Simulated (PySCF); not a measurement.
# C₄H₁₂Ge: fields and orbitals, part 3 of 4

Aim: take C₄H₁₂Ge and see where an electron leaves and enters, analyse its density (charges, bond critical points, surface potential), compute its lowest excited states, localise its valence orbitals and measure its response to a uniform field.

PySCF 2.14.0; Gaussian basis, gas phase. The steps go on from the part before.

### Step 6. Excited states (HF/cc-pvdz)

Input file input.py:

```python
import numpy as np
from pyscf import gto, scf, dft, tdscf
from pyscf.scf import atom_ks, atom_hf
from scipy.linalg import block_diag

def solve(mol, dm0=None, hcore=None):
    mf = scf.UHF(mol) if mol.spin else scf.RHF(mol)
    mf = mf.density_fit(auxbasis='def2-universal-jkfit')
    mf.conv_tol, mf.max_cycle = 1e-8, 80
    if hcore is not None:
        mf.get_hcore = lambda *args: hcore
    mf.kernel(dm0)
    if not mf.converged:
        mf = mf.newton().run(mf.mo_coeff, mf.mo_occ, max_cycle=30)
    assert mf.converged, 'SCF not converged'
    return mf

mol = gto.M(atom='''
C      0.98214     1.08682    -1.34211
Ge    -0.00034    -0.00014     0.00052
C     -1.03139    -1.42542    -0.92407
C      1.29738    -0.82973     1.25615
C     -1.24977     1.16808     1.01232
H      0.29491     1.53171    -2.05633
H      1.68742     0.47209    -1.89486
H      1.53453     1.88748    -0.86272
H     -0.37183    -2.06369    -1.50536
H     -1.76295    -0.99443    -1.60224
H     -1.55827    -2.04779    -0.20920
H      2.00051    -1.46225     0.72321
H      1.88762    -0.06716     1.75970
H      0.78534    -1.44024     1.99374
H     -1.81593     0.59343     1.73705
H     -1.95391     1.65263     0.34171
H     -0.70670     1.94423     1.54478
''', basis='cc-pvdz', charge=0, spin=0, verbose=4)
mf = solve(mol)
td = mf.TDHF()
td.nstates, td.singlet, td.conv_tol = 5, True, 1e-5
td.kernel()
td.analyze()
x, y = np.array([p[0] for p in td.xy]), np.array([p[1] + 0 * p[0] for p in td.xy])
f, mu = td.oscillator_strength(), td.transition_dipole()
nto = [td.get_nto(state=i + 1, verbose=4) for i in range(len(td.e))]
# spherically averaged free atoms, for the promolecule
atm = scf.atom_hf.get_atm_nrhf(mol)
pro = block_diag(*[(atm[a[0]][2] * atm[a[0]][3]) @ atm[a[0]][2].T for a in mol._atom])
np.savez('result.npz', e=td.e, f=f, ok=td.converged, w=[n[0] for n in nto], nto=[n[1] for n in nto], x=x, y=y, c=mf.mo_coeff, occ=mf.mo_occ, eps=mf.mo_energy, pro=pro, mu=mu)
```

Run with:

```
$ OMP_NUM_THREADS=1 python input.py
```

What it wrote:

```text
[ENV] PYSCF_TMPDIR <dir>
[ENV] PYSCF_MAX_MEMORY 1650
[INPUT] verbose = 4
[INPUT] num. atoms = 17
[INPUT] num. electrons = 68
[INPUT] charge = 0
[INPUT] spin (= nelec alpha-beta = 2S) = 0
[INPUT] symmetry False subgroup None
[INPUT] Mole.unit = angstrom
[INPUT] Symbol           X                Y                Z      unit          X                Y                Z       unit  Magmom
[INPUT]  1 C      0.982140000000   1.086820000000  -1.342110000000 AA    1.855975615980   2.053792146700  -2.536220329040 Bohr   0.0
[INPUT]  2 Ge    -0.000340000000  -0.000140000000   0.000520000000 AA   -0.000642506882  -0.000264561657   0.000982657585 Bohr   0.0
[INPUT]  3 C     -1.031390000000  -1.425420000000  -0.924070000000 AA   -1.949044627615  -2.693653412478  -1.746239219927 Bohr   0.0
[INPUT]  4 C      1.297380000000  -0.829730000000   1.256150000000 AA    2.451692879488  -1.567962457335   2.373779471372 Bohr   0.0
[INPUT]  5 C     -1.249770000000   1.168080000000   1.012320000000 AA   -2.361723018698   2.207351291582   1.913007550420 Bohr   0.0
[INPUT]  6 H      0.294910000000   1.531710000000  -2.056330000000 AA    0.557299131395   2.894512402258  -3.885900521727 Bohr   0.0
[INPUT]  7 H      1.687420000000   0.472090000000  -1.894860000000 AA    3.188761657114   0.892120806146  -3.580766444393 Bohr   0.0
[INPUT]  8 H      1.534530000000   1.887480000000  -0.862720000000 AA    2.899841429929   3.566820265594  -1.630304522185 Bohr   0.0
[INPUT]  9 H     -0.371830000000  -2.063690000000  -1.505360000000 AA   -0.702656864897  -3.899808906004  -2.844718118875 Bohr   0.0
[INPUT] 10 H     -1.762950000000  -0.994430000000  -1.602240000000 AA   -3.331492671302  -1.879200350051  -3.027794785823 Bohr   0.0
[INPUT] 11 H     -1.558270000000  -2.047790000000  -0.209200000000 AA   -2.944703528126  -3.869762260623  -0.395330705259 Bohr   0.0
[INPUT] 12 H      2.000510000000  -1.462250000000   0.723210000000 AA    3.780416009454  -2.763252025645   1.366668830547 Bohr   0.0
[INPUT] 13 H      1.887620000000  -0.067160000000   1.759700000000 AA    3.567084827252  -0.126914006526   3.325351061397 Bohr   0.0
[INPUT] 14 H      0.785340000000  -1.440240000000   1.993740000000 AA    1.484077514666  -2.721659153644   3.767622563590 Bohr   0.0
[INPUT] 15 H     -1.815930000000   0.593430000000   1.737050000000 AA   -3.431610361381   1.121420174101   3.282548764676 Bohr   0.0
[INPUT] 16 H     -1.953910000000   1.652630000000   0.341710000000 AA   -3.692354772049   3.123018085240   0.645738314025 Bohr   0.0
[INPUT] 17 H     -0.706700000000   1.944230000000   1.544780000000 AA   -1.335469452230   3.674062223163   2.919211122706 Bohr   0.0

nuclear repulsion = 395.483500825279
number of shells = 62
number of NR pGTOs = 265
number of NR cGTOs = 143
basis = cc-pvdz
ecp = {}

******** <class 'pyscf.df.df_jk.DFRHF'> ********
method = DFRHF
initial guess = minao
damping factor = 0
level_shift factor = 0
DIIS = <class 'pyscf.scf.diis.CDIIS'>
diis_start_cycle = 1
diis_space = 8
diis_damp = 0
SCF conv_tol = 1e-08
SCF conv_tol_grad = None
SCF max_cycles = 80
direct_scf = False
Set gradient conv threshold to 0.0001
Initial guess from minao.
******** <class 'pyscf.df.df.DF'> ********
auxbasis = def2-universal-jkfit
init E= -2233.45848374256
  HOMO = -0.305813649920524  LUMO = 0.0852235339372949  gap/eV = 10.64066
cycle= 1 E= -2233.77622340119  delta_E= -0.318  |g|= 0.325  |ddm|=  3.2
  HOMO = -0.402251147925905  LUMO = 0.153152500421992  gap/eV = 15.11330
cycle= 2 E= -2233.8173315302  delta_E= -0.0411  |g|= 0.0814  |ddm|= 0.367
  HOMO = -0.399549843461539  LUMO = 0.159138559702858  gap/eV = 15.20269
cycle= 3 E= -2233.82048533918  delta_E= -0.00315  |g|= 0.0136  |ddm|= 0.126
  HOMO = -0.401673248558709  LUMO = 0.159175920165219  gap/eV = 15.26148
cycle= 4 E= -2233.82054517188  delta_E= -5.98e-05  |g|= 0.003  |ddm|= 0.0198
  HOMO = -0.40179274246319  LUMO = 0.159145759087423  gap/eV = 15.26391
cycle= 5 E= -2233.82054923486  delta_E= -4.06e-06  |g|= 0.000518  |ddm|= 0.00513
  HOMO = -0.401875661586293  LUMO = 0.159138485495222  gap/eV = 15.26597
cycle= 6 E= -2233.82054938216  delta_E= -1.47e-07  |g|= 0.000134  |ddm|= 0.00103
  HOMO = -0.401899181578674  LUMO = 0.159131044745211  gap/eV = 15.26641
cycle= 7 E= -2233.82054939245  delta_E= -1.03e-08  |g|= 2.35e-05  |ddm|= 0.000322
  HOMO = -0.401891563528089  LUMO = 0.15913271712768  gap/eV = 15.26625
cycle= 8 E= -2233.8205493927  delta_E= -2.49e-10  |g|= 6.46e-06  |ddm|= 3.53e-05
  HOMO = -0.401894215510862  LUMO = 0.159132077872484  gap/eV = 15.26630
Extra cycle  E= -2233.82054939272  delta_E= -1.91e-11  |g|= 2.45e-06  |ddm|= 1.28e-05
converged SCF energy = -2233.82054939272

******** <class 'pyscf.tdscf.rhf.TDHF'> for <class 'pyscf.df.df_jk.DFRHF'> ********
nstates = 5 singlet
deg_eia_thresh = 1.000e-03
wfnsym = None
conv_tol = 1e-05
eigh lindep = 1e-12
eigh level_shift = 0
eigh max_cycle = 100

Excitation energies (eV)
[ 9.69716411  9.70357959  9.70681345 10.55643773 10.80597438]

** Singlet excitation energies and oscillator strengths **
Excited State   1:      9.69716 eV    127.86 nm  f=0.3643
      32 -> 36       -0.19706
      32 -> 37        0.15483
      33 -> 35       -0.20480
      33 -> 36       -0.15525
      33 -> 37       -0.21759
      34 -> 35        0.53282
Excited State   2:      9.70358 eV    127.77 nm  f=0.3639
      32 -> 35        0.17212
      32 -> 38        0.24127
      33 -> 35        0.50494
      33 -> 38       -0.11732
      34 -> 35        0.19880
      34 -> 36       -0.23408
      34 -> 37       -0.13199
Excited State   3:      9.70681 eV    127.73 nm  f=0.3636
      32 -> 35       -0.54226
      33 -> 35        0.16448
      33 -> 38       -0.22106
      34 -> 36        0.12073
      34 -> 37       -0.20935
      34 -> 38       -0.10429
Excited State   4:     10.55644 eV    117.45 nm  f=0.0000
      23 -> 35        0.14279
      32 -> 36        0.38381
      33 -> 37       -0.38184
      34 -> 38       -0.38960
Excited State   5:     10.80597 eV    114.74 nm  f=0.0000
      33 -> 38        0.35851
      33 -> 39        0.11752
      33 -> 40        0.12143
      33 -> 47        0.15047
      33 -> 48       -0.10692
      33 -> 49        0.10209
      34 -> 37       -0.36838
      34 -> 39       -0.13342
      34 -> 44        0.13676
      34 -> 49        0.14212

** Transition electric dipole moments (AU) **
state          X           Y           Z        Dip. S.      Osc.
  1         0.3186     -0.0771      1.1942      1.5335      0.3643
  2        -0.1913      1.2150      0.1336      1.5305      0.3639
  3        -1.1810     -0.2136      0.2973      1.5289      0.3636
  4        -0.0049      0.0043      0.0002      0.0000      0.0000
  5         0.0064     -0.0066      0.0002      0.0001      0.0000

** Transition velocity dipole moments (imaginary part, AU) **
state          X           Y           Z        Dip. S.      Osc.
  1         0.1151     -0.0278      0.4314      0.2001      0.3744
  2        -0.0692      0.4391      0.0484      0.1999      0.3738
  3        -0.4269     -0.0772      0.1075      0.1998      0.3733
  4        -0.0020      0.0017      0.0002      0.0000      0.0000
  5         0.0027     -0.0027      0.0000      0.0000      0.0000

** Transition magnetic dipole moments (imaginary part, AU) **
state          X           Y           Z
  1         0.0114      0.0071      0.0002
  2         0.0079     -0.0040      0.0054
  3        -0.0088     -0.0003      0.0015
  4         0.0252      0.0153      0.0120
  5        -1.7150     -1.0817      0.3604
State 1: 9.69716 eV  NTO largest component 0.7353548082617021
    occ-NTO: -0.465471 (MO #33) + 0.881664 (MO #34)
    vir-NTO: 0.935306 (MO #35) + 0.303565 (MO #37)
State 2: 9.70358 eV  NTO largest component 0.7096438594066599
    occ-NTO: 0.854685 (MO #33) + 0.447686 (MO #34)
    vir-NTO: 0.951043 (MO #35)
State 3: 9.70681 eV  NTO largest component 0.6971065897754729
    occ-NTO: 0.955276 (MO #32)
    vir-NTO: 0.959402 (MO #35)
State 4: 10.5564 eV  NTO largest component 0.32785497384367396
    occ-NTO: 0.992900 (MO #34)
    vir-NTO: 0.953914 (MO #38)
State 5: 10.806 eV  NTO largest component 0.48519894508137734
    occ-NTO: 0.872428 (MO #33) + 0.474016 (MO #34)
    vir-NTO: -0.492614 (MO #37) + 0.581587 (MO #38) + 0.303918 (MO #40) + 0.319035 (MO #49)
Spherically averaged atomic HF for {'H', 'C', 'Ge'}

******** <class 'pyscf.scf.atom_hf.AtomSphAverageRHF'> ********
method = AtomSphAverageRHF
initial guess = minao
damping factor = 0
level_shift factor = 0
DIIS = <class 'pyscf.scf.diis.CDIIS'>
diis_start_cycle = 1
diis_space = 8
diis_damp = 0
SCF conv_tol = 1e-09
SCF conv_tol_grad = None
SCF max_cycles = 50
direct_scf = True
direct_scf_tol = 1e-13
atom = C
Set gradient conv threshold to 3.16228e-05
init E= -37.2786538116583
cycle= 1 E= -37.3229525149147  delta_E= -0.0443  |g|=    0  |ddm|= 0.403
cycle= 2 E= -37.3269979443145  delta_E= -0.00405  |g|=    0  |ddm|= 0.158
cycle= 3 E= -37.3274168905011  delta_E= -0.000419  |g|=    0  |ddm|= 0.0324
cycle= 4 E= -37.3274218270201  delta_E= -4.94e-06  |g|=    0  |ddm|= 0.00651
cycle= 5 E= -37.3274218271775  delta_E= -1.57e-10  |g|=    0  |ddm|= 2.35e-05
Extra cycle  E= -37.3274218271781  delta_E= -6.32e-13  |g|=    0  |ddm|= 2.26e-06
Atomic HF for atom  C  converged. SCF energy = -37.3274218271781

******** <class 'pyscf.scf.atom_hf.AtomSphAverageRHF'> ********
method = AtomSphAverageRHF
initial guess = minao
damping factor = 0
level_shift factor = 0
DIIS = <class 'pyscf.scf.diis.CDIIS'>
diis_start_cycle = 1
diis_space = 8
diis_damp = 0
SCF conv_tol = 1e-09
SCF conv_tol_grad = None
SCF max_cycles = 50
direct_scf = True
direct_scf_tol = 1e-13
atom = Ge
Set gradient conv threshold to 3.16228e-05
init E= -2074.43471541758
cycle= 1 E= -2075.07140974078  delta_E= -0.637  |g|=    0  |ddm|= 0.389
cycle= 2 E= -2075.07196921956  delta_E= -0.000559  |g|=    0  |ddm|= 0.0642
cycle= 3 E= -2075.07199966644  delta_E= -3.04e-05  |g|=    0  |ddm|= 0.0117
cycle= 4 E= -2075.07199983951  delta_E= -1.73e-07  |g|=    0  |ddm|= 0.00122
cycle= 5 E= -2075.07199984079  delta_E= -1.28e-09  |g|=    0  |ddm|= 0.000155
cycle= 6 E= -2075.07199984083  delta_E= -4.27e-11  |g|=    0  |ddm|= 3.42e-05
Extra cycle  E= -2075.07199984084  delta_E= -4.09e-12  |g|=    0  |ddm|= 3e-07
Atomic HF for atom  Ge  converged. SCF energy = -2075.07199984084

******** 1 electron system ********
Atomic HF for atom  H  converged. SCF energy = -0.499278403419583
```

It took 2.4 min on 1 thread of AMD EPYC 9R45 (Zen 5), shared host; peak memory 0.5 GiB.

### Step 7. Post-processing

TDHF singlet states:

```
state  energy (eV)      f  leading pair's weight
   S1         9.70  0.364                   0.73
   S2         9.70  0.364                   0.71
   S3         9.71  0.364                   0.70
   S4        10.56  0.000                   0.33
   S5        10.81  0.000                   0.48
```

### Step 8. Localised orbitals (PBE0/6-311g**)

Input file input.py:

```python
import numpy as np
from pyscf import gto, scf, dft, lo
from pyscf.data.elements import chemcore

def solve(mol, dm0=None, hcore=None):
    mf = (dft.UKS if mol.spin else dft.RKS)(mol, xc='pbe0')
    mf.grids.level = 3
    mf = mf.density_fit(auxbasis='def2-universal-jkfit')
    mf.conv_tol, mf.max_cycle = 1e-8, 80
    if hcore is not None:
        mf.get_hcore = lambda *args: hcore
    mf.kernel(dm0)
    if not mf.converged:
        mf = mf.newton().run(mf.mo_coeff, mf.mo_occ, max_cycle=30)
    assert mf.converged, 'SCF not converged'
    return mf

mol = gto.M(atom='''
C      0.98214     1.08682    -1.34211
Ge    -0.00034    -0.00014     0.00052
C     -1.03139    -1.42542    -0.92407
C      1.29738    -0.82973     1.25615
C     -1.24977     1.16808     1.01232
H      0.29491     1.53171    -2.05633
H      1.68742     0.47209    -1.89486
H      1.53453     1.88748    -0.86272
H     -0.37183    -2.06369    -1.50536
H     -1.76295    -0.99443    -1.60224
H     -1.55827    -2.04779    -0.20920
H      2.00051    -1.46225     0.72321
H      1.88762    -0.06716     1.75970
H      0.78534    -1.44024     1.99374
H     -1.81593     0.59343     1.73705
H     -1.95391     1.65263     0.34171
H     -0.70670     1.94423     1.54478
''', basis='6-311g**', charge=0, spin=0, verbose=4)
mf = solve(mol)
occ_all = mf.mo_coeff[:, mf.mo_occ > 0]
occ = occ_all[:, chemcore(mol):]
loc = lo.ibo.ibo(mol, occ, iaos=lo.iao.iao(mol, occ_all))
fock, s = mf.get_fock(), mf.get_ovlp()
ortho = lo.orth_ao(mol, 'meta_lowdin')
ortho = lo.vec_lowdin(lo.iao.iao(mol, occ_all), s)
labels = lo.iao.reference_mol(mol).ao_labels(fmt=None)
vir = lo.vvo.livvo(mol, occ_all, mf.mo_coeff[:, mf.mo_occ == 0])
both = np.hstack([loc, vir])
p = (ortho.T @ s @ both) ** 2
pop = np.array([p[[l[0] == a for l in labels]].sum(0) for a in range(mol.natm)])
spd = np.array([[p[[l[0] == a and l[2][-1] == k for l in labels]].sum(0) for k in 'spd'] for a in range(mol.natm)])
eps = np.einsum('pi,pq,qi->i', both, fock, both)
for i in np.argsort(eps):
    top = np.argsort(-pop[:, i])[:3]
    print('%3d %s %9.4f Eh ' % (i + 1, 'occ' if i < loc.shape[1] else 'vir', eps[i]), '  '.join('%s%d %.3f' % (mol.atom_symbol(a), a + 1, pop[a, i]) for a in top))
np.savez('result.npz', c=both, nocc=loc.shape[1], pop=pop, spd=spd, eps=eps, e=mf.e_tot)
```

Run with:

```
$ OMP_NUM_THREADS=1 python input.py
```

What it wrote:

```text
[ENV] PYSCF_TMPDIR <dir>
[ENV] PYSCF_MAX_MEMORY 1650
[INPUT] verbose = 4
[INPUT] num. atoms = 17
[INPUT] num. electrons = 68
[INPUT] charge = 0
[INPUT] spin (= nelec alpha-beta = 2S) = 0
[INPUT] symmetry False subgroup None
[INPUT] Mole.unit = angstrom
[INPUT] Symbol           X                Y                Z      unit          X                Y                Z       unit  Magmom
[INPUT]  1 C      0.982140000000   1.086820000000  -1.342110000000 AA    1.855975615980   2.053792146700  -2.536220329040 Bohr   0.0
[INPUT]  2 Ge    -0.000340000000  -0.000140000000   0.000520000000 AA   -0.000642506882  -0.000264561657   0.000982657585 Bohr   0.0
[INPUT]  3 C     -1.031390000000  -1.425420000000  -0.924070000000 AA   -1.949044627615  -2.693653412478  -1.746239219927 Bohr   0.0
[INPUT]  4 C      1.297380000000  -0.829730000000   1.256150000000 AA    2.451692879488  -1.567962457335   2.373779471372 Bohr   0.0
[INPUT]  5 C     -1.249770000000   1.168080000000   1.012320000000 AA   -2.361723018698   2.207351291582   1.913007550420 Bohr   0.0
[INPUT]  6 H      0.294910000000   1.531710000000  -2.056330000000 AA    0.557299131395   2.894512402258  -3.885900521727 Bohr   0.0
[INPUT]  7 H      1.687420000000   0.472090000000  -1.894860000000 AA    3.188761657114   0.892120806146  -3.580766444393 Bohr   0.0
[INPUT]  8 H      1.534530000000   1.887480000000  -0.862720000000 AA    2.899841429929   3.566820265594  -1.630304522185 Bohr   0.0
[INPUT]  9 H     -0.371830000000  -2.063690000000  -1.505360000000 AA   -0.702656864897  -3.899808906004  -2.844718118875 Bohr   0.0
[INPUT] 10 H     -1.762950000000  -0.994430000000  -1.602240000000 AA   -3.331492671302  -1.879200350051  -3.027794785823 Bohr   0.0
[INPUT] 11 H     -1.558270000000  -2.047790000000  -0.209200000000 AA   -2.944703528126  -3.869762260623  -0.395330705259 Bohr   0.0
[INPUT] 12 H      2.000510000000  -1.462250000000   0.723210000000 AA    3.780416009454  -2.763252025645   1.366668830547 Bohr   0.0
[INPUT] 13 H      1.887620000000  -0.067160000000   1.759700000000 AA    3.567084827252  -0.126914006526   3.325351061397 Bohr   0.0
[INPUT] 14 H      0.785340000000  -1.440240000000   1.993740000000 AA    1.484077514666  -2.721659153644   3.767622563590 Bohr   0.0
[INPUT] 15 H     -1.815930000000   0.593430000000   1.737050000000 AA   -3.431610361381   1.121420174101   3.282548764676 Bohr   0.0
[INPUT] 16 H     -1.953910000000   1.652630000000   0.341710000000 AA   -3.692354772049   3.123018085240   0.645738314025 Bohr   0.0
[INPUT] 17 H     -0.706700000000   1.944230000000   1.544780000000 AA   -1.335469452230   3.674062223163   2.919211122706 Bohr   0.0

nuclear repulsion = 395.483500825279
number of shells = 98
number of NR pGTOs = 304
number of NR cGTOs = 188
basis = 6-311g**
ecp = {}

******** <class 'pyscf.df.df_jk.DFRKS'> ********
method = DFRKS
initial guess = minao
damping factor = 0
level_shift factor = 0
DIIS = <class 'pyscf.scf.diis.CDIIS'>
diis_start_cycle = 1
diis_space = 8
diis_damp = 0
SCF conv_tol = 1e-08
SCF conv_tol_grad = None
SCF max_cycles = 80
direct_scf = False
XC library pyscf.dft.libxc version 7.0.0
    S. Lehtola, C. Steigemann, M. J.T. Oliveira, and M. A.L. Marques.,  SoftwareX 7, 1–5 (2018)
XC functionals = pbe0
    C. Adamo and V. Barone.,  J. Chem. Phys. 110, 6158 (1999)
    M. Ernzerhof and G. E. Scuseria.,  J. Chem. Phys. 110, 5029 (1999)
radial grids:
    Treutler-Ahlrichs [JCP 102, 346 (1995); DOI:10.1063/1.469408] (M4) radial grids

becke partition: Becke, JCP 88, 2547 (1988); DOI:10.1063/1.454033
pruning grids: <function nwchem_prune at 0x77b5a878b600>
grids dens level: 3
symmetrized grids: False
atomic radii adjust function: <function treutler_atomic_radii_adjust at 0x77b5a878bba0>
small_rho_cutoff = 0
Set gradient conv threshold to 0.0001
[... 1 set-up line as earlier in the session ...]
tot grids = 194808
******** <class 'pyscf.df.df.DF'> ********
auxbasis = def2-universal-jkfit
init E= -2234.14981170526
  HOMO = -0.340466575070048  LUMO = -0.00789593967762126  gap/eV = 9.04971
cycle= 1 E= -2236.08766657406  delta_E= -1.94  |g|= 1.64  |ddm|= 2.89
  HOMO = -0.248084473289255  LUMO = 0.0587615598542448  gap/eV = 8.34971
cycle= 2 E= -2236.03581508959  delta_E= 0.0519  |g|=  1.3  |ddm|= 1.02
  HOMO = -0.301668679332166  LUMO = 0.0365768617044564  gap/eV = 9.20413
cycle= 3 E= -2236.20448721717  delta_E= -0.169  |g|= 0.37  |ddm|= 0.708
  HOMO = -0.30125912490954  LUMO = 0.0383099412700729  gap/eV = 9.24014
cycle= 4 E= -2236.21697350409  delta_E= -0.0125  |g|= 0.0413  |ddm|= 0.148
  HOMO = -0.295632830942797  LUMO = 0.0400476661277707  gap/eV = 9.13433
cycle= 5 E= -2236.21733652627  delta_E= -0.000363  |g|= 0.00285  |ddm|= 0.0342
  HOMO = -0.295652751165423  LUMO = 0.040083869597773  gap/eV = 9.13586
cycle= 6 E= -2236.21733806169  delta_E= -1.54e-06  |g|= 0.000768  |ddm|= 0.00254
  HOMO = -0.295764439010432  LUMO = 0.0400590889415675  gap/eV = 9.13822
cycle= 7 E= -2236.21733823628  delta_E= -1.75e-07  |g|= 0.000107  |ddm|= 0.00109
  HOMO = -0.295766222763778  LUMO = 0.0400570842888366  gap/eV = 9.13822
cycle= 8 E= -2236.21733823967  delta_E= -3.39e-09  |g|= 1.12e-05  |ddm|= 0.000112
  HOMO = -0.295764481307833  LUMO = 0.0400577655652583  gap/eV = 9.13819
Extra cycle  E= -2236.21733823967  delta_E= -1.82e-12  |g|= 1.3e-05  |ddm|= 1.41e-05
converged SCF energy = -2236.21733823967
 Iterative localization: IB/P4/2x2, 8 iter; Final gradient 9.51e-09
 Iterative localization: IB/P4/2x2, 15 iter; Final gradient 7.51e-09
  4 occ   -1.1990 Eh  Ge2 1.000  H12 0.000  H8 0.000
  5 occ   -1.1989 Eh  Ge2 1.000  H9 0.000  H14 0.000
  2 occ   -1.1967 Eh  Ge2 1.000  H14 0.000  H15 0.000
  1 occ   -1.1967 Eh  Ge2 1.000  H10 0.000  C1 0.000
  3 occ   -1.1967 Eh  Ge2 1.000  H8 0.000  C1 0.000
 11 occ   -0.4859 Eh  C4 0.574  H14 0.419  Ge2 0.006
 16 occ   -0.4857 Eh  C1 0.574  H8 0.419  Ge2 0.006
 12 occ   -0.4856 Eh  C3 0.574  H11 0.419  Ge2 0.006
 14 occ   -0.4855 Eh  C5 0.574  H15 0.419  Ge2 0.006
  7 occ   -0.4847 Eh  C1 0.574  H6 0.419  Ge2 0.006
 17 occ   -0.4847 Eh  C1 0.574  H7 0.419  Ge2 0.006
 13 occ   -0.4846 Eh  C3 0.574  H9 0.419  Ge2 0.006
 15 occ   -0.4846 Eh  C5 0.574  H16 0.419  Ge2 0.006
  6 occ   -0.4846 Eh  C3 0.574  H10 0.419  Ge2 0.006
  8 occ   -0.4845 Eh  C5 0.574  H17 0.419  Ge2 0.006
 18 occ   -0.4843 Eh  C4 0.574  H12 0.419  Ge2 0.006
  9 occ   -0.4842 Eh  C4 0.574  H13 0.419  Ge2 0.006
 19 occ   -0.4102 Eh  C1 0.624  Ge2 0.367  H15 0.002
 20 occ   -0.4101 Eh  C4 0.624  Ge2 0.367  H10 0.002
 21 occ   -0.4101 Eh  C3 0.624  Ge2 0.367  H13 0.002
 10 occ   -0.4100 Eh  C5 0.624  Ge2 0.367  H12 0.002
 36 vir    0.2135 Eh  Ge2 0.618  C1 0.360  C5 0.007
 31 vir    0.2136 Eh  Ge2 0.617  C3 0.360  C4 0.007
 22 vir    0.2137 Eh  Ge2 0.617  C4 0.360  C1 0.007
 37 vir    0.2137 Eh  Ge2 0.617  C5 0.360  C4 0.007
 30 vir    0.3688 Eh  H13 0.575  C4 0.422  C3 0.002
 32 vir    0.3699 Eh  H7 0.576  C1 0.422  C5 0.002
 23 vir    0.3700 Eh  H10 0.576  C3 0.422  C4 0.002
 29 vir    0.3701 Eh  H17 0.576  C5 0.422  C3 0.002
 26 vir    0.3702 Eh  H6 0.576  C1 0.422  C4 0.002
 35 vir    0.3703 Eh  H9 0.576  C3 0.422  C5 0.002
 24 vir    0.3703 Eh  H16 0.576  C5 0.422  C4 0.002
 28 vir    0.3709 Eh  H12 0.576  C4 0.422  C5 0.002
 25 vir    0.3709 Eh  H14 0.576  C4 0.422  C1 0.002
 33 vir    0.3720 Eh  H8 0.576  C1 0.422  C3 0.002
 34 vir    0.3721 Eh  H11 0.576  C3 0.422  C1 0.002
 27 vir    0.3722 Eh  H15 0.576  C5 0.422  C1 0.002
```

Wall time 12 s (1 thread of AMD EPYC 9R45 (Zen 5), shared host); peak memory 0.76 GiB.

(Part 3 of 4 ends here.)
